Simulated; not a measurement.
**YbInPt (P-62m): equation of state with a fit from a Python script**

Wanted for YbInPt (P-62m): an equation of state with a fit.

Program: the Python package of the program. Level of theory: DFT PBEsol, plane waves, PAW. These are calculated values, not measurements.

**1. The system**

The structure is hexagonal, space group P-62m (No. 189). Conventional cell: a = 7.590 Å, b = 7.590 Å, c = 4.018 Å, α = 90.00°, β = 90.00°, γ = 120.00°. Around Yb (site symmetry m2m) lie 5 Pt at 3.06 Å and 6 In at 3.25 to 3.36 Å. Around In (site symmetry m2m) lie 4 Pt at 2.82 to 2.85 Å. Pt (site symmetry -6) is surrounded by 3 In at 2.85 Å and 6 Yb at 3.06 Å. Around Pt (site symmetry -62m) lie 6 In at 2.82 Å and 3 Yb at 3.06 Å.

No structure file is read: the coordinates are typed or built in the script.

**2. The script**

The input, ybinpt.py:

```python
'''Bulk modulus of YbInPt from an E(V) curve.'''

import dft as az
from ase.eos import EquationOfState
from ase.units import GPa
import numpy as np

FUNCTIONAL = 'pbesol'
FILLING = 'methfessel_paxton'
SIGMA = 0.15
CUTOFF = 500
KGRID = (4, 4, 7)

vectors0 = np.array([
    [7.589549, 0.0, 0.0],
    [-3.794774, 6.572742, 0.0],
    [0.0, 0.0, 4.018307],
])
sites = [
    ('Yb', (0.403439, 0.0, 0.0)),
    ('Yb', (0.0, 0.403439, 0.0)),
    ('Yb', (0.596561, 0.596561, 0.0)),
    ('In', (0.739644, 0.0, 0.5)),
    ('In', (0.0, 0.739644, 0.5)),
    ('In', (0.260356, 0.260356, 0.5)),
    ('Pt', (1 / 3, 2 / 3, 0.5)),
    ('Pt', (2 / 3, 1 / 3, 0.5)),
    ('Pt', (0.0, 0.0, 0.0)),
]


def make_crystal(cell):
    crystal = az.Crystal(lattice=az.Lattice.of(cell))
    for symbol, position in sites:
        crystal = crystal.atom(symbol, position)
    return crystal


def main() -> None:
    # scale the volume, keep shape and fractions
    volumes, energies, pressures = [], [], []
    for scale in np.linspace(0.92, 1.08, 7):
        cell = vectors0 * scale ** (1 / 3)
        base = (
            make_crystal(cell).calculation()
            .functional(FUNCTIONAL)
            .occupations(FILLING, width=SIGMA)
            .basis(CUTOFF)
            .kpoints(*KGRID)
            .stress()
        )
        r = base.run(threads=1).report
        volumes.append(abs(np.linalg.det(cell)) / len(sites))
        energies.append(r['free_energy_ev'] / len(sites))
        pressures.append(np.trace(r['stress_gpa']) / 3)
        print(f'V = {volumes[-1]:8.4f} A^3/atom  F = {energies[-1]:.5f} eV/atom  P = {pressures[-1]:8.3f} GPa')

    eos = EquationOfState(volumes, energies, eos='sj')
    v0, e0, bulk = eos.fit()
    print(f'V0 = {v0:.4f} A^3/atom, E0 = {e0:.5f} eV/atom, B = {bulk / GPa:.1f} GPa')


if __name__ == '__main__':
    main()
```

**3. The run**

The run is started by

```console
> python ybinpt.py
```

Output:

```text
V =  20.4904 A^3/atom  F = -10529.47283 eV/atom  P =    2.728 GPa
V =  21.0844 A^3/atom  F = -10529.47721 eV/atom  P =   -0.275 GPa
V =  21.6783 A^3/atom  F = -10529.47136 eV/atom  P =   -2.810 GPa
V =  22.2722 A^3/atom  F = -10529.45687 eV/atom  P =   -4.950 GPa
V =  22.8661 A^3/atom  F = -10529.43508 eV/atom  P =   -6.753 GPa
V =  23.4601 A^3/atom  F = -10529.40716 eV/atom  P =   -8.268 GPa
V =  24.0540 A^3/atom  F = -10529.37408 eV/atom  P =   -9.537 GPa
V0 = 21.0257 A^3/atom, E0 = -10529.47726 eV/atom, B = 99.1 GPa
```

Run time: 7.8 min. Hardware: 1 thread of Arm Neoverse V2, shared host; peak memory 0.74 GiB.

**4. Run by run**

From the records of these 7 runs:

| run | volume (Å³/atom) | energy from run 2 (meV/atom) | pressure (GPa) | SCF cycles | CPU time (s) |
| --- | --- | --- | --- | --- | --- |
| 1 | 20.490 | 4.39 | 2.73 | 14 | 52 |
| 2 | 21.084 | 0.00 | -0.28 | 14 | 49 |
| 3 | 21.678 | 5.85 | -2.81 | 14 | 53 |
| 4 | 22.272 | 20.35 | -4.95 | 18 | 63 |
| 5 | 22.866 | 42.13 | -6.75 | 21 | 83 |
| 6 | 23.460 | 70.06 | -8.27 | 22 | 81 |
| 7 | 24.054 | 103.13 | -9.54 | 21 | 76 |

Energies are free energies F = E - TS of the smeared occupations. 

**5. What came out**

| quantity | value |
| --- | --- |
| runs compared | 7 |
| range of energy | 103.13 meV/atom |
| lowest point, volume (Å³/atom) | 21.084 |
| equilibrium volume (fit) | 21.03 Å³/atom |
| bulk modulus (fit) | 99 GPa |

What this shows: From that minimum the energy rises by 4.4 meV an atom on the compressed side and 103.2 meV on the expanded side. The window is off centre, so dB/dP is rough. Notes:
- Semilocal functionals put the nearly full 4f shell of Yb too close to the Fermi level.
- Shape and fractional positions are held along the curve, so the bulk modulus is an upper value where they are free to relax.
- For a metal this k-point mesh is coarse: on a finer one energies can move by several to tens of meV an atom and pressures by half a GPa or more, differences at one mesh by less.
- Pressure is positive in compression.
- Spin-orbit coupling, which matters for elements this heavy, is left out.
- This cell is a computed structure, which may not be the phase found in nature.
